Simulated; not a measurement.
# Ti (Titanium) (101): surface energy and levels, part 2 of 2

Aim: for Ti (Titanium), cut the (101) surface, relax it and get its surface energy and levels.

DFT PBE, scalar-relativistic, plane waves, PAW. Earlier steps stand in the parts before.

### 5 All atoms of the slab relaxed

input.yaml

```yaml
crystal:
  lattice:
    - [2.9385821063, 0.0, 0.0]
    - [-1.4692910532, 5.3012188749, 0.0]
    - [0.0, 0.0, 26.5344268094]
  atoms:
    - { symbol: Ti, position: [0.7882387015, 0.5764774029, 0.2826516681] }
    - { symbol: Ti, position: [0.0574432546, 0.1148865091, 0.2966741411] }
    - { symbol: Ti, position: [0.4034660201, 0.8069320403, 0.3667865063] }
    - { symbol: Ti, position: [0.6726705732, 0.3453411465, 0.3808089793] }
    - { symbol: Ti, position: [0.0186933388, 0.0373866776, 0.4509213444] }
    - { symbol: Ti, position: [0.2878978919, 0.5757957838, 0.4649438174] }
    - { symbol: Ti, position: [0.6339206575, 0.267841315, 0.5350561826] }
    - { symbol: Ti, position: [0.9031252106, 0.8062504212, 0.5490786556] }
    - { symbol: Ti, position: [0.2491479762, 0.4982959523, 0.6191910207] }
    - { symbol: Ti, position: [0.5183525293, 0.0367050585, 0.6332134937] }
    - { symbol: Ti, position: [0.8643752948, 0.7287505897, 0.7033258589] }
    - { symbol: Ti, position: [0.1335798479, 0.2671596959, 0.7173483319] }
basis:
  ecutwfc: 420
kpoints:
  mp_grid: { grid: [12, 7, 1] }
hamiltonian:
  xc: pbe
scf:
  occupations: { method: gaussian, width: 0.1 }
output:
  forces: true
  eigenvalues: true
  write_density: true
  write_potential: true
  elf: true
  volumetric_format: npy
relax:
  adjacent_minimum: "off"
  f_tol: 0.02
  max_steps: 60
efield:
  axis: 3
  dipole_correction: true
```

Command:

```console
$ dft run input.yaml --threads 1 --pin off --max-ram 2560MiB --backend cpu --events-out ev --progress --plain --runs-dir out
```

The log of the run:

```text
Warning: crystal.symmetry: narrowed to the stabiliser of the k-point mesh — unitary ops 2 → 1; excluded 1 operation that carries a point of the 12×7×1 mesh (shift [0, 0, 0]) off the mesh (the run samples exactly the mesh kpoints.mp_grid names, as under crystal.symmetry.detect: false, and its converged state has the mesh's symmetry, not the crystal's; ε∞, the Born charges and the force constants of a linear response (`dielectric:` by the response, `phonons.method: dfpt`) are averaged over those of the crystal's operations that the state keeps within a tolerance, where `mesh_tensors`, `unaveraged_element` or `gamma_mean_max_change_ev_ang2` stands beside them; a row that `dielectric.field_direction` solves alone is averaged likewise, with nothing beside; a Γ-centred mesh of equal divisions is mapped onto itself by every operation and keeps the whole group, as does a half-shifted one under kpoints.further_shifts: images)
Warning: RAYON_NUM_THREADS=1 ignored (pool sized by the plan → 1); use --threads N
Engine: dft, aarch64-unknown-linux-gnu
Pseudopotentials: kind: paw
Pseudopotential: Ti, paw, valence charge 12, recommended cutoff 420 eV (normal), Ti.paw
Functional definition: PBE
  parameter kappa = 0.804
  parameter beta = 0.06672455060314922
  exchange = pbe_x(kappa = kappa, mu = beta*pi^2/3)
  correlation = pbe_c(beta = beta)
Crystal: 12 atoms, lattice volume = 413.355 Å³
Basis set: ecut = 420 eV, 8065 PW (Γ), exchange–correlation on 40×80×360 points (8 copies of the dense FFT grid, shifted against one another)
Bands: 87, of which v1, the nominal top of the filled ones, is band 72 counted from 1 (71 counted from 0)
Symmetry: 1 space group operations
k-points: 43 of 84 (time reversal used)
Non-local potential: Ti, projectors of the file, l = 0: 3, l = 1: 2, l = 2: 3, l = 3: 1
PAW form: soft (Blöchl's): semilocal exchange-correlation on the pseudo side does not see the compensation charge
PAW one-centre angular grid: Ti, 590 points (default); XC on 64 Gauss nodes
Initial density: superposition of atomic densities (neutral atoms: chi_scale 0, normalization atom), corrected by the library's trained network
Initial wavefunctions: pseudopotential atomic-orbital guess
Functional: x = pbe(κ = 0.804, μ = 0.2195149727645171), c = pbe(β = 0.06672455060314922)
SCF iter   1: F=—  HF=-29992.199648 eV  |F-HF|=—  |Δ(HF+E_count)|=         —  Δρ=7.37e-3  dr2=8.52e-1  ethr=1.77e-3  p=0.000 e·Å  D=4.23e-14 V/Å  ΔV_dip=-0.00 eV  dr2_dipole=8.99e-8  V_vac-E_F(+/−)=3.89/3.89 eV  ⟨swp⟩=9.4  Hψ=17617  notcnv=0
efield: sawtooth ramp at fractional position 0.9500 (placed from the atoms, in the widest stretch of the axis that holds none; the zero of the levels goes with the place), width 0.1000; the density the first Hamiltonian is built on has a dipole p = 0.000 e·Å; the dipole correction subtracts the counter field D = 4.23e-14 V/Å, which shifts the + side's vacuum level by -0.00 eV against the − side's; the planar-averaged density in the ramp window peaks in size at 1.5e-4 e/Å³
preconditioner: auto → LDOS  [metal: Δε(μ)=0.002 eV  Ē_g=2.203 eV  σ=0.100 eV  W_gap=0.01  n_scr=72 (ndim 8)  ℏωp=12.7 eV  f_vac=0.432  D(μ)=18.72/eV (n_scr^D=176)  β→1.0]
SCF iter   2: F=—  HF=-29992.173685 eV  |F-HF|=—  |Δ(HF+E_count)|=   2.60e-2  Δρ=2.82e-3  dr2=7.50e-2  ethr=5.92e-4  p=-0.000 e·Å  D=-5.33e-6 V/Å  ΔV_dip=0.00 eV  dr2_dipole=5.22e-7  V_vac-E_F(+/−)=4.07/4.07 eV  ⟨swp⟩=2.1  Hψ=5639  notcnv=0  defer=145
SCF iter   3: F=—  HF=-29992.170156 eV  |F-HF|=—  |Δ(HF+E_count)|=   3.53e-3  Δρ=1.36e-3  dr2=1.94e-2  ethr=5.21e-5  p=-0.000 e·Å  D=-1.57e-5 V/Å  ΔV_dip=0.00 eV  dr2_dipole=4.52e-7  V_vac-E_F(+/−)=4.04/4.04 eV  ⟨swp⟩=2.1  Hψ=4784  notcnv=0  defer=144
SCF iter   4: F=—  HF=-29992.169564 eV  |F-HF|=—  |Δ(HF+E_count)|=   5.92e-4  Δρ=3.92e-4  dr2=1.39e-3  ethr=1.34e-5  p=-0.000 e·Å  D=-1.68e-5 V/Å  ΔV_dip=0.00 eV  dr2_dipole=1.95e-8  V_vac-E_F(+/−)=4.05/4.05 eV  ⟨swp⟩=2.0  Hψ=4247  notcnv=0  defer=144
SCF iter   5: F=—  HF=-29992.169548 eV  |F-HF|=—  |Δ(HF+E_count)|=   1.52e-5  Δρ=3.20e-4  dr2=1.13e-3  ethr=9.65e-7  p=-0.000 e·Å  D=-1.78e-5 V/Å  ΔV_dip=0.00 eV  dr2_dipole=8.80e-10  V_vac-E_F(+/−)=4.03/4.03 eV  ⟨swp⟩=3.0  Hψ=4978  notcnv=0  defer=61
SCF iter   6: F=—  HF=-29992.169573 eV  |F-HF|=—  |Δ(HF+E_count)|=   2.46e-5  Δρ=1.07e-4  dr2=1.15e-4  ethr=7.82e-7  p=-0.000 e·Å  D=-1.22e-5 V/Å  ΔV_dip=0.00 eV  dr2_dipole=3.08e-8  V_vac-E_F(+/−)=4.03/4.02 eV  ⟨swp⟩=2.0  Hψ=3877  notcnv=0  defer=61
SCF iter   7: F=—  HF=-29992.169576 eV  |F-HF|=—  |Δ(HF+E_count)|=   2.64e-6  Δρ=3.05e-5  dr2=1.07e-5  ethr=8.00e-8  p=-0.000 e·Å  D=-7.81e-6 V/Å  ΔV_dip=0.00 eV  dr2_dipole=1.52e-8  V_vac-E_F(+/−)=4.02/4.02 eV  ⟨swp⟩=2.1  Hψ=4554  notcnv=0  defer=61
SCF iter   8: F=-29992.169577 eV  HF=-29992.169577 eV  |F-HF|=8.03e-7  |Δ(HF+E_count)|=   1.92e-6  Δρ=9.35e-6  dr2=1.65e-6  ethr=6.94e-9  p=-0.000 e·Å  D=-3.61e-6 V/Å  ΔV_dip=0.00 eV  dr2_dipole=4.23e-10  V_vac-E_F(+/−)=4.02/4.02 eV  ⟨swp⟩=28.1  Hψ=36401  notcnv=0
the search or the solves at the SCF's close seem to have found levels that the self-consistency loop had missed (the run counts 1). By its estimate they hold under 1e-12 electrons; where the run keeps them, the occupations were computed again with them
SCF 1 converged in 8 iterations: F = -29992.169577 eV  dr2 = 1.65e-6
relax step   1: F+E_penalty+E_count = -29992.16957666 eV  Δ(F+E_penalty+E_count) = +0.000e0 eV  max|allowed force component| = 3.890e-1 eV/Å  Δτ_max = 0.0000 Å  (8 SCF iters, dr2 threshold 1.00e-5 eV, accepted)
[... 15 lines left out ...]
relax step   2: F+E_penalty+E_count = -29992.25514859 eV  Δ(F+E_penalty+E_count) = -8.557e-2 eV  max|allowed force component| = 2.923e-1 eV/Å  Δτ_max = 0.1919 Å  (9 SCF iters, dr2 threshold 9.46e-6 eV, accepted)
[... 12 lines left out ...]
relax step   3: F+E_penalty+E_count = -29992.29735226 eV  Δ(F+E_penalty+E_count) = -4.220e-2 eV  max|allowed force component| = 5.605e-2 eV/Å  Δτ_max = 0.0622 Å  (7 SCF iters, dr2 threshold 5.34e-6 eV, accepted)
[... 10 lines left out ...]
relax step   4: F+E_penalty+E_count = -29992.29789682 eV  Δ(F+E_penalty+E_count) = -5.446e-4 eV  max|allowed force component| = 1.355e-2 eV/Å  Δτ_max = 0.0103 Å  (7 SCF iters, accepted)
WARN: The output density's exchange-correlation potential varies sharply where the density is thin. Do not read a vacuum level from v_tot or v_xc, or from such a field of the output density. On a cell that repeats whose density bears no net charge and no dipole along the vacuum's axis use v_es (v_loc + v_h of the components); under efield.dipole_correction with no amplitude use v_es + v_field, which holds any external_charges[].barrier, or the levels of the report's work_function block, which leave it out; under a non-zero efield.amplitude the vacuum is tilted and has no level; on a cell that repeats and bears such a dipole with no correction it is tilted too, and efield.dipole_correction with no amplitude gives each side of its ramp a level where efield: is served; in a cell that repeats whose density bears a net charge (total_charge, or a fill off its count) it is curved and has none; of a slab under crystal.periodic whose density bears no net charge use v_es, which has a level on each side, short of where the two are joined; of another it falls or rises all the way out and has none; of a slab beside external_charges read slab_vacuum_level instead, which it has where they leave it neutral. The grid or the basis barely resolves most such structure, and the values can differ between equally converged runs; as a rule a tighter scf.convergence.dr2_threshold does not remove it. Where the density itself ripples (under the LDA too) a higher basis.ecutwfc lessens it. The files hold the spikes' plane waves up to the density's cutoff. Files: v_tot_of_output_density and the like, and their columns of v_z.tsv (output.write_potential); v_xc_of_output_density and the like, and their columns of v_comp_z.tsv (output.write_potential_components). Measured: with its Gaussian average of σ = 0.25 Å subtracted twice, the exchange-correlation potential is over 0.1 eV at 1756 of the grid points where the equally averaged density (valence and model cores) is under 1e-3 e/Å³, and 0.950 eV at the most among them, at an averaged density of 1.3e-7 e/Å³. The input density's (outcome.potential() and, of a run that writes arrays, v_tot and v_xc) is over 0.1 eV, so measured, at 45 points of its own thin density, 0.154 eV at the most. See output.write_potential in the manual, Limitations
SCF converged after 7 iterations
Free energy (F): -29992.297897 eV
Harris-Foulkes:  -29992.297897 eV  (|F-HF|=3.32e-9)
Internal energy: -29992.194319 eV  (E = F + TS)
E sigma→0 (E₀):  -29992.246108 eV
Entropy (-TS):   -0.103578 eV (-8.631 meV/atom)
Fermi energy:    4.863656 eV
Dipole field:    D = 0.000007 V/Å  (p = 0.000016 e·Å, saw-weighted, corrected)
Work function:   Φ+ = 3.9833 eV   Φ− = 3.9835 eV
Levels:          The Fermi level and band energies are counted from a zero that moves with the ramp; work functions are not
--- Per-component energies (eV) ---
  E_band       = -3109.171874
  E_kinetic    = 3264.775449
  E_local      = -145467.259400  (includes V_loc(G=0)·N_el)
  E_nonlocal   = 100.940795
  E_hartree    = 71251.334020
  E_xc         = -1165.225554
  E_vxc        = -1457.278362  (∫ρ·V_xc dr)
  E_paw        = -12572.437489  (= ΣΔE_a)
  E_vpaw       = -2052.967915  (= ΣTr[D̂ρ^β])
  E_aug_tail   = 0.001409  (compensation charges beyond the density's cutoff)
  E_efield     = 0.000000  (sawtooth field / dipole correction)
  E_vefield    = 0.000000  (∫n·V_field dr)
  E_ewald      = 54595.676452
  E_smearing   = -0.103578  (= −TS)
  E_closure    = 0.000000  (closes the sum)
  Σ components = -29992.297897   (vs F -29992.297897, Δ=0.00e0)
--- Forces (eV/Å), atoms counted from 1 ---
  atom   1  Ti    -0.00018273    -0.00289752     0.00548668
  atom   2  Ti     0.00019321     0.00182774     0.00079692
  atom   3  Ti    -0.00036127    -0.00322234    -0.00061203
  atom   4  Ti     0.00035701     0.00520384    -0.01188400
  atom   5  Ti    -0.00020053    -0.00735253     0.01169405
  atom   6  Ti    -0.00010790     0.00014283     0.01354697
  atom   7  Ti     0.00010780    -0.00014079    -0.01354711
  atom   8  Ti     0.00020120     0.00735345    -0.01170937
  atom   9  Ti    -0.00035713    -0.00520546     0.01188935
  atom  10  Ti     0.00036099     0.00321836     0.00060489
  atom  11  Ti    -0.00019397    -0.00184874    -0.00081189
  atom  12  Ti     0.00018284     0.00292398    -0.00546281
  max |Σ_I F_I| component: 8.35e-6 eV/Å
--- Band table (eV; the first three rows and the last of 43) ---
  k-point 0: bands = ["-51.9856", "-51.9853", "-51.9107", "-51.8696", "-51.8628", "-51.8446", "-51.7988", "-51.7969", "-51.7922", "-51.7868", "-51.7124", "-51.7112", "-28.5210", "-28.4938", "-28.4579", "-28.4371", "-28.4230", "-28.4044", "-28.3968", "-28.3709", "-28.2961", "-28.1720", "-28.1351", "-28.0774", "-28.0677", "-28.0677", "-28.0240", "-28.0009", "-27.9720", "-27.9674", "-27.9575", "-27.9401", "-27.9391", "-27.9261", "-27.9217", "-27.9193", "-27.9110", "-27.9103", "-27.8816", "-27.8709", "-27.8707", "-27.8647", "-27.8434", "-27.8149", "-27.7968", "-27.7887", "-27.7619", "-27.7557", "-1.0844", "-0.5109", "0.3456", "1.2807", "1.9810", "2.2726", "2.3296", "2.4249", "2.6072", "2.6567", "3.0184", "3.0358", "3.8456", "3.8585", "4.0078", "4.1470", "4.2089", "4.3563", "4.7217", "4.7633", "4.8154", "4.8556", "4.9723", "5.0968", "5.3245", "5.4779", "5.5168", "5.5864", "5.6868", "5.7820", "5.8014", "5.8331", "5.8854", "5.9007", "5.9357", "5.9824", "6.0407", "6.0803", "6.1590"]
[... 3 lines left out ...]
--- Relaxed structure (4 steps of the walk, 4 accepted, 0 SCFs on fresh bases) ---
  F+E_penalty+E_count = -29992.29789682 eV   max|allowed force component| = 1.355e-2 eV/Å
  atoms:
    - { symbol: Ti, position: [0.7910871678044757, 0.5827509104596846, 0.28636320725011366] }
    - { symbol: Ti, position: [0.06396180189413858, 0.12831670505589948, 0.30054804300527127] }
    - { symbol: Ti, position: [0.39921132262020376, 0.799048084886342, 0.36579946140999525] }
    - { symbol: Ti, position: [0.6696243604826533, 0.33951315926185804, 0.3798630395017422] }
    - { symbol: Ti, position: [0.019005605704366643, 0.03841062732642423, 0.4512219417041868] }
    - { symbol: Ti, position: [0.2879319001913699, 0.5757073929433812, 0.4646483978715169] }
    - { symbol: Ti, position: [0.6338865400619167, 0.26792955234557303, 0.5353516392081334] }
    - { symbol: Ti, position: [0.9028128434493077, 0.8052263560756519, 0.5487781478800975] }
    - { symbol: Ti, position: [0.252194226066058, 0.504123963409711, 0.620136988339505] }
    - { symbol: Ti, position: [0.5226071690436193, 0.04458887502202718, 0.6342004308082271] }
    - { symbol: Ti, position: [0.8578570986683018, 0.7153209380730301, 0.6994520806402444] }
    - { symbol: Ti, position: [0.13073126041358893, 0.26088602794041754, 0.7136366223809663] }
```

It took 21 min on 1 thread of Arm Neoverse V1, shared host; peak memory 1.3 GiB.

The steps of the relaxation:

| step | E - E(step 1) (eV/cell) | largest force component (eV/Å) |
| --- | --- | --- |
| 1 | 0.0000 | 0.3890 |
| 2 | -0.0856 | 0.2923 |
| 3 | -0.1278 | 0.0561 |
| 4 | -0.1283 | 0.0135 |

Step 1 is the start.

From the log: work function 3.98 eV.

Plane-averaged electrostatic potential energy of an electron across the slab, counted from the Fermi level:

(z (Å), V (eV)): (1.77, 3.98), (2.36, 3.98), (2.65, 3.98), (3.24, 3.98), (3.54, 3.98), (4.13, 3.97), (4.72, 3.92), (5.01, 3.87), (5.60, 3.56), (5.90, 3.19), (6.49, 1.28), (7.08, -4.93), (7.37, -9.01), (7.96, -10.99), (8.26, -8.12), (8.84, -2.65), (9.14, -4.53), (9.73, -11.07), (10.32, -8.67), (10.61, -4.65), (11.20, -2.24), (11.50, -5.61), (12.09, -11.56), (12.68, -7.39), (12.97, -3.44), (13.56, -3.44), (13.86, -7.39), (14.45, -11.56), (15.04, -5.61), (15.33, -2.24), (15.92, -4.65), (16.22, -8.67), (16.81, -11.07), (17.39, -4.53), (17.69, -2.65), (18.28, -8.12), (18.57, -10.99), (19.16, -9.01), (19.46, -4.93), (20.05, 1.28), (20.64, 3.19), (20.93, 3.56), (21.52, 3.87), (21.82, 3.92), (22.41, 3.97), (23.00, 3.98), (23.29, 3.98), (23.88, 3.98), (24.18, 3.98), (24.77, 3.98)

Axes a, b and c in the maps are those of this run's conventional cell (a, b, c = 10.602, 2.939, 26.534 Å).

Density in a lattice plane of the grid's cell (edges 10.60 and 26.53 Å, at 0.000 of the third edge), which holds Ti.

Values in e/Å³, 12 rows by 6 columns:
```
0.00 0.00 0.00 0.00 0.00 0.00
0.00 0.00 0.00 0.00 0.00 0.00
0.06 0.26 0.06 0.06 0.10 0.07
0.22 0.24 0.24 0.69 0.18 0.65
0.16 0.16 0.21 0.22 0.23 0.24
0.21 0.21 0.27 0.16 0.34 0.23
0.47 0.21 0.19 0.21 0.42 0.16
0.29 0.19 0.26 0.22 0.27 0.27
0.06 0.09 0.07 0.05 0.08 0.22
0.00 0.00 0.00 0.00 0.00 0.00
0.00 0.00 0.00 0.00 0.00 0.00
0.00 0.00 0.00 0.00 0.00 0.00
```
Columns run along the first of these edges and rows up along the second, over one cell in 6 and 12 even steps from the bottom left corner. Atoms in the plane (fractional): Ti at (0.79, 0.29), Ti at (0.06, 0.30), Ti at (0.40, 0.37), Ti at (0.67, 0.38), Ti at (0.02, 0.45), Ti at (0.29, 0.46), Ti at (0.63, 0.54), Ti at (0.90, 0.55), Ti at (0.25, 0.62), Ti at (0.52, 0.63), Ti at (0.86, 0.70), Ti at (0.13, 0.71).

ELF in the same plane.

Values, 12 rows by 6 columns:
```
0.00 0.00 0.00 0.00 0.00 0.00
0.01 0.01 0.02 0.02 0.02 0.02
0.32 0.16 0.56 0.69 0.68 0.05
0.66 0.27 0.62 0.28 0.69 0.24
0.26 0.19 0.28 0.44 0.41 0.18
0.25 0.62 0.10 0.64 0.13 0.66
0.21 0.72 0.18 0.73 0.16 0.75
0.15 0.36 0.12 0.41 0.30 0.50
0.11 0.59 0.37 0.54 0.40 0.15
0.01 0.02 0.01 0.03 0.02 0.01
0.00 0.00 0.00 0.00 0.00 0.00
0.00 0.00 0.00 0.00 0.00 0.00
```
Columns run along the first of these edges and rows up along the second, over one cell in 6 and 12 even steps from the bottom left corner. Atoms in the plane (fractional): Ti at (0.79, 0.29), Ti at (0.06, 0.30), Ti at (0.40, 0.37), Ti at (0.67, 0.38), Ti at (0.02, 0.45), Ti at (0.29, 0.46), Ti at (0.63, 0.54), Ti at (0.90, 0.55), Ti at (0.25, 0.62), Ti at (0.52, 0.63), Ti at (0.86, 0.70), Ti at (0.13, 0.71).

Both are smooth fields of the valence electrons: close to the nuclei they are not physical.

The highest ELF values outside the cores: 0.80 outside the outer layer, 1.9 Å from Ti; 0.77 between the atoms, 2.1 Å from Ti.

### 6 Surface energy and levels of (101)

γ = (E_slab − N E_bulk) / (2A); here N = 12 and A = 15.58 Å².

|  | as cut | relaxed |
| --- | --- | --- |
| surface energy, mean of both faces | 2.00 J/m² | 1.93 J/m² |
| work function | 4.01 eV | 3.98 eV |
| dipole along +c (e·Å/cell) | 0.000 | 0.000 |

How the layers moved (bottom to top):

| plane | atoms | spacing to the next, as cut (Å) | relaxed (Å) | change (%) | rumpling (Å) |
| --- | --- | --- | --- | --- | --- |
| 1 | Ti | 0.372 | 0.376 | +1.2 | 0.000 |
| 2 | Ti | 1.860 | 1.731 | -6.9 | 0.000 |
| 3 | Ti | 0.372 | 0.373 | +0.3 | 0.000 |
| 4 | Ti | 1.860 | 1.893 | +1.8 | 0.000 |
| 5 | Ti | 0.372 | 0.356 | -4.3 | 0.000 |
| 6 | Ti | 1.860 | 1.876 | +0.8 | 0.000 |
| 7 | Ti | 0.372 | 0.356 | -4.3 | 0.000 |
| 8 | Ti | 1.860 | 1.893 | +1.8 | 0.000 |
| 9 | Ti | 0.372 | 0.373 | +0.3 | 0.000 |
| 10 | Ti | 1.860 | 1.731 | -6.9 | 0.000 |
| 11 | Ti | 0.372 | 0.376 | +1.2 | 0.000 |
| 12 | Ti |  |  |  | 0.000 |

### 7 What came out

What follows sums up all 2 parts.

```
                                 quantity      value
surface energy, (101), cut with Ti on top  1.93 J/m²
 work function, (101), cut with Ti on top    3.98 eV
```

The outermost spacing of (101) expands by 1.2 %, and relaxation gains 0.065 J/m² a face. Another spacing, gap 2 from the bottom, changes more, by -6.9 %.
